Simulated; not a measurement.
**BaRhF6: one candidate structure**

Aim: relax BaRhF6 from this start, structure listed in a database for this formula (R-3m, No. 166), and see where it ends.

Computed with an electronic-structure code (DFT PBEsol, scalar-relativistic, plane waves, PAW, unless a step's input says otherwise).

## Step 1: Starting point

It takes space group R-3m (No. 166, trigonal). The conventional cell has a = 7.468 Å, b = 7.468 Å, c = 7.203 Å, α = 90.00°, β = 90.00°, γ = 120.00°. Ba (site symmetry -3m) has 12 F at 2.78 to 2.88 Å in its first shell of neighbours. Rh (site symmetry -3m) has 6 F at 1.92 Å in its first shell of neighbours. F (site symmetry m) is surrounded by 1 Rh at 1.92 Å and 2 Ba at 2.78 to 2.88 Å.

As a file:

```
CELL_PARAMETERS angstrom
3.73383 2.15573 2.40091
-3.73383 2.15573 2.40091
0.00000 -4.31145 2.40091
ATOMIC_POSITIONS crystal
Ba 0.50000 0.50000 0.50000
Rh 0.00000 0.00000 0.00000
F 0.72046 0.72046 0.07464
F 0.72046 0.07464 0.72046
F 0.27954 0.92536 0.27954
F 0.27954 0.27954 0.92536
F 0.92536 0.27954 0.27954
F 0.07464 0.72046 0.72046
```

## Step 2: Quick check of gap, pressure and forces

The input, input.yaml:

```yaml
crystal:
  lattice:
    - [3.7338286095, 2.1557269528, 2.4009129654]
    - [-3.7338286095, 2.1557269528, 2.4009129654]
    - [0.0, -4.3114539056, 2.4009129654]
  atoms:
    - { symbol: Ba, position: [0.5, 0.5, 0.5] }
    - { symbol: Rh, position: [0.0, 0.0, 0.0], spin: 1.0 }
    - { symbol: F, position: [0.72046247, 0.72046247, 0.07464425] }
    - { symbol: F, position: [0.72046247, 0.07464425, 0.72046247] }
    - { symbol: F, position: [0.27953753, 0.92535575, 0.27953753] }
    - { symbol: F, position: [0.27953753, 0.27953753, 0.92535575] }
    - { symbol: F, position: [0.92535575, 0.27953753, 0.27953753] }
    - { symbol: F, position: [0.07464425, 0.72046247, 0.72046247] }
basis:
  ecutwfc: 420
kpoints:
  mp_grid: { grid: [6, 6, 6] }
hamiltonian:
  xc: pbesol
scf:
  occupations: { method: gaussian, width: 0.1 }
  lower_state_search: "off"
output:
  forces: true
  stress: true
  eigenvalues: true
  populations: true
magnetization:
  spin_polarized: true
```

Started as:

```sh
$ dft run input.yaml --threads 1 --pin off --max-ram 2560MiB --backend cpu --events-out ev --progress --plain --runs-dir out
```

Output (excerpt; [...] marks lines left out):

```text
[...]
SCF converged after 17 iterations
Magnetization: 1.0000 μB (35.0000 up, 34.0000 down)
Absolute magnetization: 1.0287 μB (∫|ρ↑−ρ↓|, with the PAW one-centre terms)
Spin contamination: 0.0009 ħ² per cell (⟨S²⟩ above its minimum at these occupations)
[...]
Free energy (F): -17007.159789 eV
[...]
E sigma→0 (E₀):  -17007.137248 eV
Entropy (-TS):   -0.045082 eV (-5.635 meV/atom)
Fermi energy:    5.480043 eV
[...]
--- Forces (eV/Å), atoms counted from 1 ---
  atom   1  Ba     0.00000000     0.00000000    -0.00000000
  atom   2  Rh     0.00000000     0.00000000    -0.00000000
  atom   3  F     -0.00000000     0.10948115     0.02926401
  atom   4  F      0.09481346    -0.05474058     0.02926401
  atom   5  F     -0.09481346     0.05474058    -0.02926401
  atom   6  F      0.00000000    -0.10948115    -0.02926401
  atom   7  F      0.09481346     0.05474058    -0.02926401
  atom   8  F     -0.09481346    -0.05474058     0.02926401
[...]
--- Stress (GPa, compression-positive) ---
       -1.153556      -0.000000      -0.000000
       -0.000000      -1.153556       0.000000
       -0.000000       0.000000      -1.489846
  P = ⅓ Tr σ = -1.2657 GPa (-12.657 kbar)
--- Band table (eV; the first three rows and the last of 64) ---
[...]
--- Löwdin populations: 8 sites ---
  site symbol       q [e]    m [muB]
     0     Ba      8.2135    -0.0001
     1     Rh     15.3609     0.6424
     2      F      7.5131     0.0581
     3      F      7.5131     0.0581
     4      F      7.5131     0.0581
     5      F      7.5131     0.0581
     6      F      7.5131     0.0581
     7      F      7.5131     0.0581
  spilling = 0.005027 (of n_electrons = 69.000000)
```

It took 17 s on 1 thread of Intel Xeon 6975P-C (Granite Rapids), shared host; peak memory 0.56 GiB.

By site:

| atom | moment in the atom's sphere (μB) | Löwdin electrons |
| --- | --- | --- |
| Ba1 | 0.00 | 8.21 |
| Rh2 | 0.52 | 15.36 |
| F3 | 0.05 | 7.51 |
| F4 | 0.05 | 7.51 |
| F5 | 0.05 | 7.51 |
| F6 | 0.05 | 7.51 |
| F7 | 0.05 | 7.51 |
| F8 | 0.05 | 7.51 |

The Löwdin counts miss 0.35 of the 69 electrons, which the atomic orbitals do not span, so they are no charges.

From the probe: pressure -1.3 GPa, largest force 0.11 eV/Å, gap on this mesh none (metal). By this gap the next run takes a mesh of 12×12×12.

## Step 3: The relaxation

Edit input.yaml of step 2 so:

```diff
@@ -7,3 +7,3 @@
     - { symbol: Ba, position: [0.5, 0.5, 0.5] }
-    - { symbol: Rh, position: [0.0, 0.0, 0.0], spin: 1.0 }
+    - { symbol: Rh, position: [0.0, 0.0, 0.0], spin: 0.58 }
     - { symbol: F, position: [0.72046247, 0.72046247, 0.07464425] }
@@ -17,3 +17,3 @@
 kpoints:
-  mp_grid: { grid: [6, 6, 6] }
+  mp_grid: { grid: [12, 12, 12] }
 hamiltonian:
@@ -22,3 +22,2 @@
   occupations: { method: gaussian, width: 0.1 }
-  lower_state_search: "off"
 output:
@@ -30 +29,6 @@
   spin_polarized: true
+relax:
+  adjacent_minimum: "off"
+  f_tol: 0.01
+  max_steps: 80
+  cell: { stress_tol: 0.05 }
```

Started as:

```sh
$ dft run input.yaml --threads 1 --pin off --max-ram 2560MiB --backend cpu --events-out ev --progress --plain --runs-dir out
```

Output:

```text
Warning: RAYON_NUM_THREADS=1 ignored (pool sized by the plan → 1); use --threads N
Engine: dft, x86_64-unknown-linux-gnu
Pseudopotentials: kind: paw
Pseudopotential: Ba, paw, valence charge 10, recommended cutoff 420 eV (normal), Ba.paw
Pseudopotential: Rh, paw, valence charge 17, recommended cutoff 420 eV (normal), Rh.paw
Pseudopotential: F, paw, valence charge 7, recommended cutoff 420 eV (normal), F.paw
Functional definition: PBEsol
  exchange = pbesol_x
  correlation = pbesol_c
Crystal: 8 atoms, lattice volume = 115.951 Å³
Basis set: ecut = 420 eV, 2271 PW (Γ), exchange–correlation on 72×72×72 points (8 copies of the dense FFT grid, shifted against one another)
Bands: 43, of which v1, the nominal top of the filled ones, is band 35 counted from 1 (34 counted from 0)
Symmetry: 12 space group operations
Space group: R-3m (ITA 166), of the structure as read, at distance tolerance 4.9e-5 Å
Magnetic group: BNS 166.97 (UNI 1327), of the structure as read, at distance tolerance 4.9e-5 Å
k-points: 189 of 1728
Non-local potential: Ba, projectors of the file, l = 0: 3, l = 1: 2, l = 2: 2, l = 3: 2
Non-local potential: Rh, projectors of the file, l = 0: 3, l = 1: 2, l = 2: 2, l = 3: 1
Non-local potential: F, projectors of the file, l = 0: 2, l = 1: 2, l = 2: 1
PAW form: soft (Blöchl's): semilocal exchange-correlation on the pseudo side does not see the compensation charge
PAW frozen core: Ba, regenerated for the run's functional, and the local potential with it (the file was generated under x = pbe(κ = 0.804, μ = 0.2195149727645171), c = pbe(β = 0.06672455060314922))
PAW frozen core: Rh, regenerated for the run's functional, and the local potential with it (the file was generated under x = pbe(κ = 0.804, μ = 0.2195149727645171), c = pbe(β = 0.06672455060314922))
PAW frozen core: F, regenerated for the run's functional, and the local potential with it (the file was generated under x = pbe(κ = 0.804, μ = 0.2195149727645171), c = pbe(β = 0.06672455060314922))
PAW one-centre angular grid: Ba, 194 points (default); XC on 64 Gauss nodes
PAW one-centre angular grid: Rh, 590 points (default); XC on 64 Gauss nodes
PAW one-centre angular grid: F, 110 points (default); XC on 64 Gauss nodes
Initial density: superposition of atomic densities (chi_scale 0.1, normalization cell, long waves kept (reshape's long-wave potential 0.01 eV rms))
Starting moments: Σ|m| = 0.58 μB on 1 of 8 sites
Initial wavefunctions: pseudopotential atomic-orbital guess
Functional: x = pbesol(κ = 0.804, μ = 0.12345679012345678), c = pbesol(β = 0.046)
SCF iter   1: F=—  HF=-17011.172619 eV  |F-HF|=—  |Δ(HF+E_count)|=         —  Δρ=6.72e-2 (↑6.46e-2 ↓6.72e-2)  dr2=1.43e1  dr2_m=1.09e-1  M=0.882 μB ∫|m|=0.895 μB  β_m=0.30  ethr=3.10e-3  ⟨swp⟩=10.7  Hψ=90739  notcnv=0
Mixer restart at iter 1: flushing history
preconditioner: auto → Kerker (q_TF=auto, 2.502 Å⁻¹)  [metal: Δε(μ)=0.004 eV  Ē_g=12.118 eV  σ=0.100 eV  W_gap=0.02  n_scr=24 (ndim 8)  ℏωp=26.5 eV  f_vac=0.010  D(μ)=5.23/eV (n_scr^D=44)]
spin=Collinear: Kerker preconditioning applied to the charge; magnetization (m = ρ↑ − ρ↓) channel mixes plain (no charge-response kernel on spin).
SCF iter   2: F=—  HF=-17008.518575 eV  |F-HF|=—  |Δ(HF+E_count)|=    2.65e0  Δρ=3.61e-2 (↑3.61e-2 ↓3.28e-2)  dr2=4.49e0  dr2_m=8.59e-2  M=0.972 μB ∫|m|=0.979 μB  β_m=0.41  ethr=3.10e-3  ⟨swp⟩=3.0  Hψ=33060  notcnv=0  defer=1108
SCF iter   3: F=—  HF=-17007.885487 eV  |F-HF|=—  |Δ(HF+E_count)|=   6.33e-1  Δρ=1.83e-2 (↑1.83e-2 ↓1.60e-2)  dr2=2.02e0  dr2_m=2.82e-2  M=0.999 μB ∫|m|=1.013 μB  β_m=0.71  ethr=3.10e-3  ⟨swp⟩=3.8  Hψ=32716  notcnv=0  defer=590
SCF iter   4: F=—  HF=-17007.178924 eV  |F-HF|=—  |Δ(HF+E_count)|=   7.07e-1  Δρ=5.80e-3 (↑5.80e-3 ↓5.23e-3)  dr2=2.47e-1  dr2_m=1.89e-3  M=1.000 μB ∫|m|=1.033 μB  β_m=0.85  ethr=2.93e-3  ⟨swp⟩=6.7  Hψ=38161  notcnv=0  defer=595
SCF iter   5: F=—  HF=-17007.160542 eV  |F-HF|=—  |Δ(HF+E_count)|=         —  Δρ=4.41e-3 (↑2.98e-3 ↓4.41e-3)  dr2=6.56e-2  dr2_m=2.67e-3  M=1.000 μB ∫|m|=1.029 μB  β_m=0.85  ethr=3.57e-4  ⟨swp⟩=3.8  Hψ=32836  notcnv=0  defer=639
Mixer restart at iter 5: flushing history
SCF iter   6: F=—  HF=-17007.162860 eV  |F-HF|=—  |Δ(HF+E_count)|=   2.32e-3  Δρ=2.58e-3 (↑2.34e-3 ↓2.58e-3)  dr2=2.45e-2  dr2_m=3.78e-4  M=1.000 μB ∫|m|=1.029 μB  β_m=0.82  ethr=9.51e-5  ⟨swp⟩=2.0  Hψ=27280  notcnv=0  defer=639
SCF iter   7: F=—  HF=-17007.160309 eV  |F-HF|=—  |Δ(HF+E_count)|=   2.55e-3  Δρ=1.22e-3 (↑1.03e-3 ↓1.22e-3)  dr2=1.06e-2  dr2_m=1.02e-4  M=1.000 μB ∫|m|=1.028 μB  β_m=0.91  ethr=3.55e-5  ⟨swp⟩=2.0  Hψ=27628  notcnv=0  defer=635
SCF iter   8: F=—  HF=-17007.159713 eV  |F-HF|=—  |Δ(HF+E_count)|=   5.96e-4  Δρ=4.69e-4 (↑4.18e-4 ↓4.69e-4)  dr2=2.37e-3  dr2_m=1.69e-5  M=1.000 μB ∫|m|=1.028 μB  β_m=0.96  ethr=1.53e-5  ⟨swp⟩=2.5  Hψ=26516  notcnv=0  defer=635
SCF iter   9: F=—  HF=-17007.159624 eV  |F-HF|=—  |Δ(HF+E_count)|=   8.85e-5  Δρ=3.43e-4 (↑1.46e-4 ↓3.43e-4)  dr2=2.26e-4  dr2_m=2.31e-5  M=1.000 μB ∫|m|=1.028 μB  β_m=0.96  ethr=3.43e-6  ⟨swp⟩=2.4  Hψ=26159  notcnv=0  defer=636
SCF iter  10: F=—  HF=-17007.159655 eV  |F-HF|=—  |Δ(HF+E_count)|=   3.13e-5  Δρ=1.82e-4 (↑2.18e-5 ↓1.82e-4)  dr2=1.03e-5  dr2_m=9.11e-6  M=1.000 μB ∫|m|=1.028 μB  β_m=0.98  ethr=3.27e-7  ⟨swp⟩=2.0  Hψ=28097  notcnv=0  defer=640
SCF iter  11: F=—  HF=-17007.159662 eV  |F-HF|=—  |Δ(HF+E_count)|=   6.46e-6  Δρ=8.84e-5 (↑2.08e-5 ↓8.84e-5)  dr2=2.58e-6  dr2_m=1.92e-6  M=1.000 μB ∫|m|=1.028 μB  β_m=0.89  ethr=1.50e-8  ⟨swp⟩=2.4  Hψ=29643  notcnv=0  defer=640
SCF iter  12: F=—  HF=-17007.159663 eV  |F-HF|=—  |Δ(HF+E_count)|=   7.86e-7  Δρ=3.18e-5 (↑3.49e-6 ↓3.18e-5)  dr2=2.83e-7  dr2_m=2.64e-7  M=1.000 μB ∫|m|=1.028 μB  β_m=0.94  ethr=3.74e-9  ⟨swp⟩=2.1  Hψ=29338  notcnv=0  defer=640
SCF iter  13: F=—  HF=-17007.159663 eV  |F-HF|=—  |Δ(HF+E_count)|=   1.81e-7  Δρ=8.59e-6 (↑2.23e-6 ↓8.59e-6)  dr2=4.27e-8  dr2_m=1.76e-8  M=1.000 μB ∫|m|=1.028 μB  β_m=0.97  ethr=4.10e-10  ⟨swp⟩=2.4  Hψ=29718  notcnv=0  defer=640
SCF iter  14: F=—  HF=-17007.159663 eV  |F-HF|=—  |Δ(HF+E_count)|=   1.31e-8  Δρ=2.08e-6 (↑4.78e-7 ↓2.08e-6)  dr2=2.38e-9  dr2_m=1.11e-9  M=1.000 μB ∫|m|=1.028 μB  β_m=0.99  ethr=6.18e-11  ⟨swp⟩=2.2  Hψ=29495  notcnv=0  defer=640
SCF iter  15: F=-17007.159663 eV  HF=-17007.159663 eV  |F-HF|=8.73e-11  |Δ(HF+E_count)|=   2.11e-9  Δρ=1.11e-6 (↑2.08e-7 ↓1.11e-6)  dr2=6.10e-10  dr2_m=2.99e-10  M=1.000 μB ∫|m|=1.028 μB  ethr=3.44e-12  ⟨swp⟩=13.8  Hψ=75417  notcnv=0
SCF 1 converged in 15 iterations: F = -17007.159663 eV  dr2 = 6.10e-10
relax step   1: F+E_penalty+E_count = -17007.15966277 eV  Δ(F+E_penalty+E_count) = +0.000e0 eV  max|allowed force component| = 1.095e-1 eV/Å  Δτ_max = 0.0000 Å  P = -1.266 GPa  Ω = 115.951 Å³  (15 SCF iters, dr2 threshold 1.00e-7 eV, accepted)
[... from here on, the SCF cycles and remarks between the steps are left out ...]
relax step   2: F+E_penalty+E_count = -17007.17487920 eV  Δ(F+E_penalty+E_count) = -1.522e-2 eV  max|allowed force component| = 5.970e-2 eV/Å  Δτ_max = 0.0206 Å  P = +0.639 GPa  Ω = 112.798 Å³  energy of the carried Pulay correction = +1.407e-2 eV  (10 SCF iters, dr2 threshold 8.00e-7 eV, accepted)
relax step   3: F+E_penalty+E_count = -17007.17351405 eV  Δ(F+E_penalty+E_count) = +1.365e-3 eV  max|allowed force component| = 1.914e-2 eV/Å  Δτ_max = 0.0111 Å  P = -0.073 GPa  Ω = 114.439 Å³  energy of the carried Pulay correction = +6.701e-3 eV  (8 SCF iters, dr2 threshold 8.00e-7 eV, accepted)
relax step   4: F+E_penalty+E_count = -17007.17358883 eV  Δ(F+E_penalty+E_count) = -7.478e-5 eV  max|allowed force component| = 3.725e-3 eV/Å  Δτ_max = 0.0014 Å  P = -0.005 GPa  Ω = 114.440 Å³  energy of the carried Pulay correction = +6.694e-3 eV  (7 SCF iters, dr2 threshold 2.29e-8 eV, accepted)
relax step   5: F+E_penalty+E_count = -17007.16757826 eV  Δ(F+E_penalty+E_count) = +6.011e-3 eV  max|allowed force component| = 3.932e-3 eV/Å  Δτ_max = 0.0000 Å  P = -0.114 GPa  Ω = 114.440 Å³  stress off target by 1.64e-1 GPa  SCF on the basis re-selected at this cell (its energy is not comparable with the rows above)  (8 SCF iters)
relax step   6: F+E_penalty+E_count = -17007.16843217 eV  Δ(F+E_penalty+E_count) = -8.539e-4 eV  max|allowed force component| = 2.839e-4 eV/Å  Δτ_max = 0.0013 Å  P = -0.005 GPa  Ω = 114.265 Å³  energy of the carried Pulay correction = +7.663e-4 eV  (7 SCF iters, dr2 threshold 6.68e-8 eV, accepted)
relax step   7: F+E_penalty+E_count = -17007.16767260 eV  Δ(F+E_penalty+E_count) = +7.596e-4 eV  max|allowed force component| = 2.845e-4 eV/Å  Δτ_max = 0.0000 Å  P = -0.012 GPa  Ω = 114.265 Å³  stress off target by 1.57e-2 GPa  SCF on the basis re-selected at this cell (its energy is not comparable with the rows above)  (6 SCF iters)
basis re-selected at this cell: Δ(F+E_penalty+E_count) = +7.596e-4 eV, ΔP = -0.007 GPa vs the last step (what re-selecting the basis moved, of the pressure what is left beyond the Pulay correction that the steps carried, after the strain that the cell walked since its last selection, with what the two solves' SCF thresholds leave and, on support functions, any second-order correction that the steps lacked; it is no measure of the basis error at this ecutwfc). This SCF's stress stands 1.57e-2 GPa from its target on what of the cell is left free (relax.cell.stress_tol is 5.00e-2 GPa) and its largest allowed force component is 2.84e-4 eV/Å (relax.f_tol is 1.00e-2 eV/Å): within both
SCF converged after 6 iterations
Magnetization: 1.0000 μB (35.0000 up, 34.0000 down)
Absolute magnetization: 1.0282 μB (∫|ρ↑−ρ↓|, with the PAW one-centre terms)
Spin contamination: 0.0009 ħ² per cell (⟨S²⟩ above its minimum at these occupations)
Per-site moments (μB) at R_I (Å): [(0.0006711194743471698, 1.1474729643239252), (0.5228287474855655, 0.7892958407393095), (0.050207144787096425, 0.7892958407393101), (0.05020714478709624, 0.7892958407393096), (0.050207144787096286, 0.7892958407393095), (0.05020714478709654, 0.7892958407393101), (0.0502071447870964, 0.7892958407393095), (0.05020714478709634, 0.7892958407393096)]
Free energy (F): -17007.167673 eV
Harris-Foulkes:  -17007.167673 eV  (|F-HF|=0.00e0)
Internal energy: -17007.121695 eV  (E = F + TS)
E sigma→0 (E₀):  -17007.144684 eV
Entropy (-TS):   -0.045977 eV (-5.747 meV/atom)
Fermi energy:    5.661891 eV
--- Per-component energies (eV) ---
  E_band       = -579.037820
  E_kinetic    = 1968.884294
  E_local      = -6992.141712  (includes V_loc(G=0)·N_el)
  E_nonlocal   = 855.996596
  E_hartree    = 2651.882614
  E_xc         = -855.282945
  E_vxc        = -1016.621303  (∫ρ·V_xc dr)
  E_paw        = -9823.195863  (= ΣΔE_a)
  E_vpaw       = -698.933024  (= ΣTr[D̂ρ^β])
  E_aug_tail   = 0.012182  (compensation charges beyond the density's cutoff)
  E_ewald      = -4813.959151
  E_core_change = 0.682289  (= ΣΔE_core)
  E_smearing   = -0.045977  (= −TS)
  E_closure    = 0.000000  (closes the sum)
  Σ components = -17007.167673   (vs F -17007.167673, Δ=0.00e0)
--- Forces (eV/Å), atoms counted from 1 ---
  atom   1  Ba    -0.00000000     0.00000000    -0.00000000
  atom   2  Rh    -0.00000000     0.00000000    -0.00000000
  atom   3  F     -0.00000000    -0.00001875    -0.00028449
  atom   4  F     -0.00001624     0.00000937    -0.00028449
  atom   5  F      0.00001624    -0.00000937     0.00028449
  atom   6  F      0.00000000     0.00001875     0.00028449
  atom   7  F     -0.00001624    -0.00000937     0.00028449
  atom   8  F      0.00001624     0.00000937    -0.00028449
  max |Σ_I F_I| component: 1.45e-18 eV/Å
--- Stress (GPa, compression-positive) ---
       -0.010241      -0.000000      -0.000000
       -0.000000      -0.010241      -0.000000
       -0.000000      -0.000000      -0.015703
  P = ⅓ Tr σ = -0.0121 GPa (-0.121 kbar)
--- Band table (eV; the first three rows and the last of 378) ---
  k-point 0 ↑: bands = ["-74.0729", "-42.0031", "-42.0031", "-41.9167", "-19.4721", "-16.9090", "-16.5775", "-16.5775", "-16.3295", "-16.3150", "-16.3150", "-4.6468", "-4.6468", "-4.5744", "-1.0378", "-1.0378", "-0.5390", "0.1613", "0.1613", "0.3681", "1.5298", "1.7440", "1.7440", "2.0028", "2.4486", "2.4486", "2.6249", "2.6249", "2.8044", "3.0331", "3.0331", "3.5450", "5.0416", "5.0416", "5.2085", "7.8730", "7.8730", "11.5936", "13.7443", "13.7443", "14.0724", "14.0724", "14.6171"]
[... 3 lines left out ...]
--- Relaxed structure (5 steps of the walk, 5 accepted, 2 SCFs on fresh bases) ---
  F+E_penalty+E_count = -17007.16767260 eV   max|allowed force component| = 2.845e-4 eV/Å   (the final SCF, on the basis selected at the relaxed cell)
  cell:  # Å, volume = 114.2652 Å³
    - [3.7234202253611706, 2.149717669418369, 2.3792460805265168]
    - [-3.7234202253611706, 2.149717669418369, 2.3792460805265168]
    - [-3.635636120300076e-18, -4.299435338836738, 2.3792460805265168]
  atoms:
    - { symbol: Ba, position: [0.5, 0.5, 0.5] }
    - { symbol: Rh, position: [8.976405547645826e-20, 9.702337483653584e-20, 8.416004377960532e-20] }
    - { symbol: F, position: [0.7190879348402892, 0.7190879348402892, 0.07210878634146911] }
    - { symbol: F, position: [0.7190879348402894, 0.07210878634146922, 0.7190879348402894] }
    - { symbol: F, position: [0.28091206515971046, 0.9278912136585309, 0.2809120651597106] }
    - { symbol: F, position: [0.28091206515971073, 0.28091206515971073, 0.9278912136585309] }
    - { symbol: F, position: [0.9278912136585309, 0.28091206515971046, 0.2809120651597106] }
    - { symbol: F, position: [0.07210878634146922, 0.7190879348402894, 0.7190879348402894] }
--- Löwdin populations: 8 sites ---
  site symbol       q [e]    m [muB]
     0     Ba      8.2139     0.0001
     1     Rh     15.3607     0.6429
     2      F      7.5126     0.0580
     3      F      7.5126     0.0580
     4      F      7.5126     0.0580
     5      F      7.5126     0.0580
     6      F      7.5126     0.0580
     7      F      7.5126     0.0580
  spilling = 0.005066 (of n_electrons = 69.000000)
```

Wall time 7.7 min (1 thread of Intel Xeon 6975P-C (Granite Rapids), shared host); peak memory 1.4 GiB.

The steps of the relaxation:

| step | E - E(step 1) (eV/cell) | largest force component (eV/Å) | pressure (GPa) | volume (Å³) |
| --- | --- | --- | --- | --- |
| 1 | 0.0000 | 0.1095 | -1.27 | 115.95 |
| 2 | -0.0152 | 0.0597 | 0.64 | 112.80 |
| 3 | -0.0139 | 0.0191 | -0.07 | 114.44 |
| 4 | -0.0139 | 0.0037 | 0.00 | 114.44 |
| 5 | -0.0079 | 0.0039 | -0.11 | 114.44 |
| 6 | -0.0088 | 0.0003 | 0.00 | 114.27 |
| 7 | -0.0080 | 0.0003 | -0.01 | 114.27 |

Step 1 is the start. Steps 5, 7 each repeat the geometry before them on a plane-wave basis chosen anew, so the energy can jump there without any move.

Lengths and angles in the start's conventional setting:

|  | before | after | change |
| --- | --- | --- | --- |
| a (Å) | 7.468 | 7.447 | -0.3 % |
| b (Å) | 7.468 | 7.447 | -0.3 % |
| c (Å) | 7.203 | 7.138 | -0.9 % |
| volume (Å³/atom) | 14.49 | 14.28 | -1.5 % |
| shortest distance (Å) | 1.920 | 1.913 | -0.3 % |
| space group (0.01 Å) | R-3m | R-3m | same |

The run keeps the 12 symmetry operations of the start, so it could not have lowered the symmetry.

Site by site:

| atom | moment in the atom's sphere (μB) | Löwdin electrons |
| --- | --- | --- |
| Ba1 | 0.00 | 8.21 |
| Rh2 | 0.52 | 15.36 |
| F3 | 0.05 | 7.51 |
| F4 | 0.05 | 7.51 |
| F5 | 0.05 | 7.51 |
| F6 | 0.05 | 7.51 |
| F7 | 0.05 | 7.51 |
| F8 | 0.05 | 7.51 |

The Löwdin counts miss 0.35 of the 69 electrons, which the atomic orbitals do not span, so they are no charges.

(Part 1 of 2 ends here.)
